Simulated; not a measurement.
# CsSmF4: a trial structure relaxed, part 3 of 3

The task: take a trial cell of CsSmF4 to zero force and stress.

DFT PBE, scalar-relativistic, plane waves, PAW; 4f electrons in the core of a trivalent norm-conserving potential.

**4. Final relaxation**

The end of the coarse run is made exact in the group found at a tolerance of 0.06 Å and reduced to its primitive cell.

Input file input.yaml:

```yaml
crystal:
  lattice:
    - [0.0, 3.5375405873, 3.5375405873]
    - [3.5375405873, 0.0, 3.5375405873]
    - [3.5375405873, 3.5375405873, 0.0]
  atoms:
    - { symbol: Cs, position: [0.75, 0.75, 0.75] }
    - { symbol: Sm, position: [0.5, 0.5, 0.5] }
    - { symbol: F, position: [0.6209526088, 0.1263491304, 0.1263491304] }
    - { symbol: F, position: [0.1263491304, 0.1263491304, 0.6209526088] }
    - { symbol: F, position: [0.1263491304, 0.6209526088, 0.1263491304] }
    - { symbol: F, position: [0.1263491304, 0.1263491304, 0.1263491304] }
basis:
  ecutwfc: 690
kpoints:
  mp_grid: { grid: [8, 8, 8] }
hamiltonian:
  xc: pbe
  pseudopotentials:
    kind: paw
    paw: { Sm: "pseudopotentials/pbe/nc/lanthanide_3plus/Sm.nc.paw" }
scf:
  occupations: { method: gaussian, width: 0.02 }
output:
  forces: true
  stress: true
  eigenvalues: true
relax:
  adjacent_minimum: "off"
  f_tol: 0.01
  max_steps: 80
  cell: { stress_tol: 0.05 }
```

Run with:

```
$ dft run input.yaml --threads 1 --pin off --max-ram 2560MiB --backend cpu --events-out ev --progress --plain --runs-dir out
```

Output:

```text
Warning: RAYON_NUM_THREADS=1 ignored (pool sized by the plan → 1); use --threads N
Sm: read from a norm-conserving record beside PAW files; such a site has no one-centre terms, and under a hybrid no exact exchange with its core (scaled_semilocal), whatever hamiltonian.pseudopotentials.frozen_core_exchange says
Engine: dft, x86_64-unknown-linux-gnu
Pseudopotentials: kind: paw
Pseudopotential: Cs, paw, valence charge 9, recommended cutoff 420 eV (normal), Cs.paw
Pseudopotential: Sm, nc, valence charge 11, recommended cutoff 680.284656 eV (normal), <dir>
Pseudopotential: F, paw, valence charge 7, recommended cutoff 420 eV (normal), F.paw
Functional definition: PBE
  parameter kappa = 0.804
  parameter beta = 0.06672455060314922
  exchange = pbe_x(kappa = kappa, mu = beta*pi^2/3)
  correlation = pbe_c(beta = beta)
Crystal: 6 atoms, lattice volume = 88.539 Å³
Basis set: ecut = 690 eV, 3695 PW (Γ), exchange–correlation on 90×90×90 points (8 copies of the dense FFT grid, shifted against one another)
Bands: 30, of which v1, the nominal top of the filled ones, is band 24 counted from 1 (23 counted from 0)
Symmetry: 24 space group operations
Space group: F-43m (ITA 216), of the structure as read, at distance tolerance 4.5e-5 Å
k-points: 29 of 512 (time reversal used)
Non-local potential: Cs, projectors of the file, l = 0: 3, l = 1: 2, l = 2: 2, l = 3: 2
Non-local potential: Sm, projectors of the file, l = 0: 2, l = 1: 2, l = 2: 2, l = 3: 1
Non-local potential: F, projectors of the file, l = 0: 2, l = 1: 2, l = 2: 1
PAW form: soft (Blöchl's): semilocal exchange-correlation on the pseudo side does not see the compensation charge
PAW one-centre angular grid: Cs, 194 points (default); XC on 64 Gauss nodes
PAW one-centre angular grid: F, 110 points (default); XC on 64 Gauss nodes
Initial density: superposition of atomic densities (chi_scale 0.1, normalization cell, long waves kept (reshape's long-wave potential 0.00 eV rms))
Initial wavefunctions: pseudopotential atomic-orbital guess
Functional: x = pbe(κ = 0.804, μ = 0.2195149727645171), c = pbe(β = 0.06672455060314922)
SCF iter   1: F=—  HF=-10007.263837 eV  |F-HF|=—  |Δ(HF+E_count)|=         —  Δρ=3.82e-1  dr2=1.85e2  ethr=3.10e-3  ⟨swp⟩=7.4  Hψ=4378  notcnv=0
preconditioner: auto → none  [insulator: Δε(μ)=0.026 eV  Ē_g=11.565 eV  σ=0.020 eV  W_gap=0.61  n_scr=14 (ndim 8)  ℏωp=26.8 eV  f_vac=0.000  D(μ)=4.46/eV (n_scr^D=50)  ε∞_Penn≈6.4]
SCF iter   2: F=—  HF=-10004.893989 eV  |F-HF|=—  |Δ(HF+E_count)|=    2.37e0  Δρ=9.23e-2  dr2=1.73e1  ethr=3.10e-3  ⟨swp⟩=5.8  Hψ=2854  notcnv=0  defer=39
SCF iter   3: F=—  HF=-9998.612362 eV  |F-HF|=—  |Δ(HF+E_count)|=    6.28e0  Δρ=7.21e-2  dr2=7.49e0  ethr=3.10e-3  ⟨swp⟩=4.7  Hψ=2384  notcnv=0  defer=39
SCF iter   4: F=—  HF=-9996.449100 eV  |F-HF|=—  |Δ(HF+E_count)|=    2.16e0  Δρ=4.62e-2  dr2=2.67e0  ethr=3.10e-3  ⟨swp⟩=4.0  Hψ=2061  notcnv=0  defer=35
SCF iter   5: F=—  HF=-9995.580476 eV  |F-HF|=—  |Δ(HF+E_count)|=   8.69e-1  Δρ=9.81e-3  dr2=7.68e-2  ethr=3.10e-3  ⟨swp⟩=3.4  Hψ=1878  notcnv=0  defer=29
SCF iter   6: F=—  HF=-9995.559101 eV  |F-HF|=—  |Δ(HF+E_count)|=   2.14e-2  Δρ=1.91e-3  dr2=2.92e-3  ethr=1.60e-4  ⟨swp⟩=3.0  Hψ=1962  notcnv=0  defer=29
SCF iter   7: F=—  HF=-9995.558372 eV  |F-HF|=—  |Δ(HF+E_count)|=   7.29e-4  Δρ=3.23e-4  dr2=1.53e-4  ethr=6.08e-6  ⟨swp⟩=2.6  Hψ=1545  notcnv=0  defer=29
SCF iter   8: F=—  HF=-9995.558337 eV  |F-HF|=—  |Δ(HF+E_count)|=   3.58e-5  Δρ=8.12e-5  dr2=7.00e-6  ethr=3.18e-7  ⟨swp⟩=2.2  Hψ=1310  notcnv=0  defer=29
SCF iter   9: F=—  HF=-9995.558402 eV  |F-HF|=—  |Δ(HF+E_count)|=   6.50e-5  Δρ=1.20e-5  dr2=1.24e-7  ethr=1.46e-8  ⟨swp⟩=2.4  Hψ=1503  notcnv=0  defer=29
SCF iter  10: F=-9995.558402 eV  HF=-9995.558402 eV  |F-HF|=8.66e-10  |Δ(HF+E_count)|=   2.18e-8  Δρ=1.30e-6  dr2=1.16e-9  ethr=2.08e-10  ⟨swp⟩=13.7  Hψ=5028  notcnv=0
SCF 1 converged in 10 iterations: F = -9995.558402 eV  dr2 = 1.16e-9
relax step   1: F+E_penalty+E_count = -9995.55840164 eV  Δ(F+E_penalty+E_count) = +0.000e0 eV  max|allowed force component| = 1.069e-2 eV/Å  Δτ_max = 0.0000 Å  P = -0.288 GPa  Ω = 88.539 Å³  (10 SCF iters, dr2 threshold 1.00e-7 eV, accepted)
Crystal: 6 atoms, lattice volume = 87.822 Å³
Initial density: handed on by an earlier stage of this run
Initial wavefunctions: those handed on with the density
iter 1 solved again at ethr=3.36e-6 eV; its pass at ethr=3.10e-3 eV (dr2=1.61e-3 eV) is discarded
SCF iter   1: F=—  HF=-9995.558700 eV  |F-HF|=—  |Δ(HF+E_count)|=         —  Δρ=1.09e-3  dr2=1.62e-3  ethr=3.36e-6  ⟨swp⟩=2.5  Hψ=4723  notcnv=0
preconditioner: auto → none  [insulator: Δε(μ)=1.853 eV  Ē_g=12.835 eV  σ=0.020 eV  W_gap=1.00  n_scr=14 (ndim 8)  ℏωp=26.9 eV  f_vac=0.000  D(μ)=0.00/eV (n_scr^D=0)  ε∞_Penn≈5.4]
SCF iter   2: F=—  HF=-9995.558251 eV  |F-HF|=—  |Δ(HF+E_count)|=   4.49e-4  Δρ=3.56e-4  dr2=5.04e-5  ethr=3.36e-6  ⟨swp⟩=2.1  Hψ=1439  notcnv=0
SCF iter   3: F=—  HF=-9995.558302 eV  |F-HF|=—  |Δ(HF+E_count)|=   5.11e-5  Δρ=1.11e-4  dr2=5.02e-6  ethr=1.05e-7  ⟨swp⟩=2.3  Hψ=1495  notcnv=0
SCF iter   4: F=—  HF=-9995.558302 eV  |F-HF|=—  |Δ(HF+E_count)|=   2.40e-7  Δρ=3.99e-5  dr2=5.16e-7  ethr=1.05e-8  ⟨swp⟩=3.0  Hψ=1654  notcnv=0
iter 5 did not close the SCF: its close was put off for the readings that it lacked (scf_convergence_deferred on its scf_iter line)
SCF iter   5: F=-9995.558302 eV  HF=-9995.558302 eV  |F-HF|=9.23e-9  |Δ(HF+E_count)|=   7.53e-8  Δρ=7.70e-6  dr2=1.70e-8  ethr=1.07e-9  ⟨swp⟩=2.0  Hψ=1318  notcnv=0
SCF iter   6: F=-9995.558302 eV  HF=-9995.558302 eV  |F-HF|=1.46e-10  |Δ(HF+E_count)|=   1.26e-8  Δρ=1.20e-6  dr2=6.77e-10  ethr=3.54e-11  ⟨swp⟩=3.4  Hψ=2919  notcnv=0
SCF 2 converged in 6 iterations: F = -9995.558302 eV  dr2 = 6.77e-10
relax step   2: F+E_penalty+E_count = -9995.55830165 eV  Δ(F+E_penalty+E_count) = +9.999e-5 eV  max|allowed force component| = 1.117e-2 eV/Å  Δτ_max = 0.0022 Å  P = +0.345 GPa  Ω = 87.822 Å³  energy of the carried Pulay correction = +1.942e-5 eV  (6 SCF iters, dr2 threshold 2.07e-7 eV, rejected (line search))
Crystal: 6 atoms, lattice volume = 88.211 Å³
iter 1 solved again at ethr=9.62e-7 eV; its pass at ethr=3.10e-3 eV (dr2=4.62e-4 eV) is discarded
SCF iter   1: F=—  HF=-9995.558819 eV  |F-HF|=—  |Δ(HF+E_count)|=         —  Δρ=5.87e-4  dr2=4.77e-4  ethr=9.62e-7  ⟨swp⟩=2.4  Hψ=4496  notcnv=0
preconditioner: auto → none  [insulator: Δε(μ)=1.902 eV  Ē_g=12.843 eV  σ=0.020 eV  W_gap=1.00  n_scr=14 (ndim 8)  ℏωp=26.8 eV  f_vac=0.000  D(μ)=0.00/eV (n_scr^D=0)  ε∞_Penn≈5.4]
SCF iter   2: F=—  HF=-9995.558682 eV  |F-HF|=—  |Δ(HF+E_count)|=   1.37e-4  Δρ=1.96e-4  dr2=1.57e-5  ethr=9.62e-7  ⟨swp⟩=2.8  Hψ=1580  notcnv=0
SCF iter   3: F=—  HF=-9995.558676 eV  |F-HF|=—  |Δ(HF+E_count)|=   6.35e-6  Δρ=5.87e-5  dr2=1.52e-6  ethr=3.26e-8  ⟨swp⟩=2.4  Hψ=1521  notcnv=0
SCF iter   4: F=—  HF=-9995.558748 eV  |F-HF|=—  |Δ(HF+E_count)|=   7.26e-5  Δρ=2.68e-5  dr2=2.92e-7  ethr=3.17e-9  ⟨swp⟩=2.4  Hψ=1293  notcnv=0
SCF iter   5: F=—  HF=-9995.558748 eV  |F-HF|=—  |Δ(HF+E_count)|=   1.66e-8  Δρ=6.37e-6  dr2=1.33e-8  ethr=6.08e-10  ⟨swp⟩=2.0  Hψ=1325  notcnv=0
SCF iter   6: F=—  HF=-9995.558748 eV  |F-HF|=—  |Δ(HF+E_count)|=   2.63e-9  Δρ=8.39e-7  dr2=2.56e-10  ethr=2.77e-11  ⟨swp⟩=2.0  Hψ=1503  notcnv=0
SCF iter   7: F=-9995.558748 eV  HF=-9995.558748 eV  |F-HF|=0.00e0  |Δ(HF+E_count)|=  3.27e-11  Δρ=9.36e-8  dr2=3.05e-12  ethr=1.00e-12  ⟨swp⟩=5.4  Hψ=3706  notcnv=0
SCF 3 converged in 7 iterations: F = -9995.558748 eV  dr2 = 3.05e-12
relax step   3: F+E_penalty+E_count = -9995.55874804 eV  Δ(F+E_penalty+E_count) = -3.464e-4 eV  max|allowed force component| = 1.732e-4 eV/Å  Δτ_max = 0.0011 Å  P = -0.002 GPa  Ω = 88.211 Å³  energy of the carried Pulay correction = +8.855e-6 eV  (7 SCF iters, accepted)
Initial wavefunctions: pseudopotential atomic-orbital guess (no wavefunctions were taken with the density)
iter 1 solved again at ethr=8.80e-7 eV; its pass at ethr=3.10e-3 eV (dr2=4.22e-4 eV) is discarded
SCF iter   1: F=—  HF=-9995.558665 eV  |F-HF|=—  |Δ(HF+E_count)|=         —  Δρ=3.19e-6  dr2=2.32e-9  ethr=8.80e-7  ⟨swp⟩=3.4  Hψ=6967  notcnv=0
eigensolver tolerance schedule: the retry pair's looser diagonalisation over-reported the residual by 182308.44 of it (diagonalisation noise at an unbounded share of the residual, at the tolerance the schedule requests for it); recorded, not acted on — ethr = c·dr2/N_el stays at c = 1.0e-1
preconditioner: auto → none  [insulator: Δε(μ)=1.881 eV  Ē_g=12.830 eV  σ=0.020 eV  W_gap=1.00  n_scr=14 (ndim 8)  ℏωp=26.8 eV  f_vac=0.000  D(μ)=0.00/eV (n_scr^D=0)  ε∞_Penn≈5.4]
SCF iter   2: F=—  HF=-9995.558741 eV  |F-HF|=—  |Δ(HF+E_count)|=   7.56e-5  Δρ=1.66e-6  dr2=8.09e-10  ethr=4.83e-12  ⟨swp⟩=5.3  Hψ=3246  notcnv=0
SCF iter   3: F=—  HF=-9995.558741 eV  |F-HF|=—  |Δ(HF+E_count)|=  3.64e-12  Δρ=1.10e-6  dr2=2.95e-10  ethr=1.69e-12  ⟨swp⟩=1.1  Hψ=872  notcnv=0
iter 4 did not close the SCF: its close was put off for the readings that it lacked (scf_convergence_deferred on its scf_iter line)
SCF iter   4: F=-9995.558741 eV  HF=-9995.558741 eV  |F-HF|=3.64e-12  |Δ(HF+E_count)|=  1.31e-10  Δρ=2.65e-7  dr2=1.80e-11  ethr=1.00e-12  ⟨swp⟩=1.5  Hψ=928  notcnv=0
iter 5 did not close the SCF: its close was put off for the readings that it lacked (scf_convergence_deferred on its scf_iter line)
SCF iter   5: F=-9995.558741 eV  HF=-9995.558741 eV  |F-HF|=3.64e-12  |Δ(HF+E_count)|=  1.46e-11  Δρ=3.04e-8  dr2=4.34e-13  ethr=1.00e-12  ⟨swp⟩=1.0  Hψ=871  notcnv=0
iter 6 did not close the SCF: its close was put off for the readings that it lacked (scf_convergence_deferred on its scf_iter line)
SCF iter   6: F=-9995.558741 eV  HF=-9995.558741 eV  |F-HF|=3.64e-12  |Δ(HF+E_count)|=  3.64e-12  Δρ=1.40e-8  dr2=6.03e-14  ethr=1.00e-12  ⟨swp⟩=1.4  Hψ=882  notcnv=0
iter 7 did not close the SCF: its close was put off for the readings that it lacked (scf_convergence_deferred on its scf_iter line)
SCF iter   7: F=-9995.558741 eV  HF=-9995.558741 eV  |F-HF|=1.82e-12  |Δ(HF+E_count)|=  1.82e-12  Δρ=8.36e-9  dr2=2.38e-14  ethr=1.00e-12  ⟨swp⟩=1.6  Hψ=911  notcnv=0
SCF iter   8: F=-9995.558741 eV  HF=-9995.558741 eV  |F-HF|=1.82e-12  |Δ(HF+E_count)|=  3.64e-12  Δρ=3.83e-9  dr2=4.52e-15  ethr=1.00e-12  ⟨swp⟩=2.7  Hψ=2363  notcnv=0
SCF 4 converged in 8 iterations: F = -9995.558741 eV  dr2 = 4.52e-15
relax step   4: F+E_penalty+E_count = -9995.55874056 eV  Δ(F+E_penalty+E_count) = +7.482e-6 eV  max|allowed force component| = 1.733e-4 eV/Å  Δτ_max = 0.0000 Å  P = -0.002 GPa  Ω = 88.211 Å³  stress off target by 2.29e-3 GPa  SCF on the basis re-selected at this cell (its energy is not comparable with the rows above)  (8 SCF iters)
basis re-selected at this cell: Δ(F+E_penalty+E_count) = +7.482e-6 eV, ΔP = -0.000 GPa vs the last step (what re-selecting the basis moved, of the pressure what is left beyond the Pulay correction that the steps carried, after the strain that the cell walked since its last selection, with what the two solves' SCF thresholds leave and, on support functions, any second-order correction that the steps lacked; it is no measure of the basis error at this ecutwfc). This SCF's stress stands 2.29e-3 GPa from its target on what of the cell is left free (relax.cell.stress_tol is 5.00e-2 GPa) and its largest allowed force component is 1.73e-4 eV/Å (relax.f_tol is 1.00e-2 eV/Å): within both
SCF converged after 8 iterations
Free energy (F): -9995.558741 eV
Harris-Foulkes:  -9995.558741 eV  (|F-HF|=1.82e-12)
Internal energy: -9995.558741 eV  (E = F + TS)
E sigma→0 (E₀):  -9995.558741 eV
Fermi energy:    9.683280 eV
--- Per-component energies (eV) ---
  E_band       = -104.463346
  E_kinetic    = 1221.642606
  E_local      = -2563.918064  (includes V_loc(G=0)·N_el)
  E_nonlocal   = 357.555674
  E_hartree    = 943.688013
  E_xc         = -766.102039
  E_vxc        = -723.834825  (∫ρ·V_xc dr)
  E_paw        = -5867.612454  (= ΣΔE_a)
  E_vpaw       = -283.285431  (= ΣTr[D̂ρ^β])
  E_aug_tail   = 0.000667  (compensation charges beyond the density's cutoff)
  E_ewald      = -3320.813143
  E_smearing   = -0.000000  (= −TS)
  E_closure    = -0.000000  (closes the sum)
  Σ components = -9995.558741   (vs F -9995.558741, Δ=0.00e0)
--- Forces (eV/Å), atoms counted from 1 ---
  atom   1  Cs     0.00000000    -0.00000000    -0.00000000
  atom   2  Sm     0.00000000    -0.00000000     0.00000000
  atom   3  F      0.00017331    -0.00017331    -0.00017331
  atom   4  F     -0.00017331    -0.00017331     0.00017331
  atom   5  F     -0.00017331     0.00017331    -0.00017331
  atom   6  F      0.00017331     0.00017331     0.00017331
  max |Σ_I F_I| component: 2.71e-17 eV/Å
--- Stress (GPa, compression-positive) ---
       -0.002289       0.000000       0.000000
        0.000000      -0.002289      -0.000000
        0.000000       0.000000      -0.002289
  P = ⅓ Tr σ = -0.0023 GPa (-0.023 kbar)
--- Band table (eV; the first three rows and the last of 29) ---
  k-point 0: bands = ["-33.9594", "-13.2738", "-13.1814", "-13.1814", "-13.1814", "-11.8082", "-11.4637", "-11.4637", "-11.4637", "0.1103", "0.1103", "0.1103", "4.8728", "4.9611", "4.9611", "5.5972", "5.5972", "5.5972", "7.5675", "7.5675", "7.5675", "8.7427", "8.7427", "8.7427", "11.9988", "11.9988", "11.9988", "12.2616", "12.2616", "12.7284"]
  k-point 1: bands = ["-33.9591", "-13.4862", "-13.1829", "-13.1829", "-12.9259", "-11.8412", "-11.4838", "-11.4651", "-11.4651", "0.1174", "0.1174", "0.1947", "4.9494", "5.0627", "5.0627", "5.4675", "5.6300", "5.6300", "7.4579", "7.4579", "7.5701", "8.5621", "8.7226", "8.7226", "11.8145", "11.8145", "11.9891", "12.3770", "12.3770", "13.0983"]
  k-point 2: bands = ["-33.9584", "-13.6656", "-13.1863", "-13.1863", "-12.6464", "-11.9212", "-11.5243", "-11.4684", "-11.4684", "0.1385", "0.1385", "0.3593", "5.0607", "5.2844", "5.2844", "5.4234", "5.7536", "5.7536", "7.1803", "7.1803", "7.5766", "8.1158", "8.6773", "8.6773", "11.6210", "11.6210", "11.7561", "12.3746", "12.3746", "13.7041"]
  k-point 28: bands = ["-33.9568", "-13.7307", "-13.3703", "-13.2684", "-12.0699", "-11.9228", "-11.8773", "-11.4908", "-11.4003", "0.0664", "0.3502", "0.5540", "5.6350", "5.6483", "5.7097", "6.0196", "6.0238", "6.5040", "6.6895", "6.7564", "7.1299", "7.1384", "8.4115", "8.4133", "10.7894", "10.8522", "11.6741", "11.9295", "12.0850", "13.8593"]
--- Relaxed structure (3 steps of the walk, 2 accepted, 1 SCFs on fresh bases) ---
  F+E_penalty+E_count = -9995.55874056 eV   max|allowed force component| = 1.733e-4 eV/Å   (the final SCF, on the basis selected at the relaxed cell)
  cell:  # Å, volume = 88.2115 Å³
    - [4.4584505287836414e-35, 3.53317372286811, 3.53317372286811]
    - [3.53317372286811, -1.2101508578127026e-34, 3.53317372286811]
    - [3.53317372286811, 3.53317372286811, -8.916901057567283e-35]
  atoms:
    - { symbol: Cs, position: [0.7499999999999999, 0.7499999999999999, 0.7499999999999999] }
    - { symbol: Sm, position: [0.5, 0.5, 0.5] }
    - { symbol: F, position: [0.6206942929883018, 0.12643523567056603, 0.12643523567056603] }
    - { symbol: F, position: [0.12643523567056603, 0.12643523567056603, 0.6206942929883018] }
    - { symbol: F, position: [0.12643523567056603, 0.6206942929883018, 0.12643523567056603] }
    - { symbol: F, position: [0.12643523567056603, 0.12643523567056603, 0.12643523567056603] }
```

Wall time 2 min (1 thread of Intel Xeon at 2.50GHz (Skylake/Cascade Lake), shared host); peak memory 0.48 GiB.

The steps of the relaxation:

```csv
step,E - E(step 1) (eV/cell),largest force component (eV/Å),pressure (GPa),volume (Å³)
1,0.0000,0.0107,-0.29,88.54
2,0.0001,0.0112,0.35,87.82
3,-0.0003,0.0002,0.00,88.21
4,-0.0003,0.0002,0.00,88.21
```

Step 1 is the start. Step 4 repeats the geometry before it on a plane-wave basis chosen anew for that cell, so its energy need not be comparable with the rows above. Step 2 was tried and not accepted.

Lengths and angles in the start's conventional setting:

|  | before | after | change |
| --- | --- | --- | --- |
| a (Å) | 7.075 | 7.066 | -0.1 % |
| b (Å) | 7.075 | 7.066 | -0.1 % |
| c (Å) | 7.075 | 7.066 | -0.1 % |
| volume (Å³/atom) | 14.76 | 14.70 | -0.4 % |
| shortest distance (Å) | 2.474 | 2.470 | -0.2 % |
| space group (0.01 Å) | F-43m | F-43m | same |

Forces and stress were held to the start's 24 operations: a distortion of lower symmetry was not tested.

**5. Summary of results**

This closing draws on all 3 parts. Changes of volume or cell count from the first structure of part 1.

```
                                                              quantity                                                                      value
                                symmetry at the end (tolerance 0.02 Å)                                                space group F-43m (No. 216)
                                                     conventional cell  a = 7.066 Å, b = 7.066 Å, c = 7.066 Å, α = 90.00°, β = 90.00°, γ = 90.00°
                                                                volume                                                              14.70 Å³/atom
energy over the elements (uncorrected; H, N, O, F and Cl as molecules)                                                              -2.03 eV/atom
                                                       gap on the mesh                                                                    1.88 eV
```

In words: The space group F-43m (No. 216) is kept, and the volume per atom shrinks by 30.5 % from the first guess. A negative formation energy is needed for stability but isn't enough; other structures and compounds were not set against it here. No finished test with a distortion of lower symmetry is shown, so the end may be a saddle point. Spin-orbit coupling is left out, which matters for the bands of Sm. The lanthanide's 4f electrons sit in the core of its potential, so it is trivalent by construction and shows no f bands or moments.
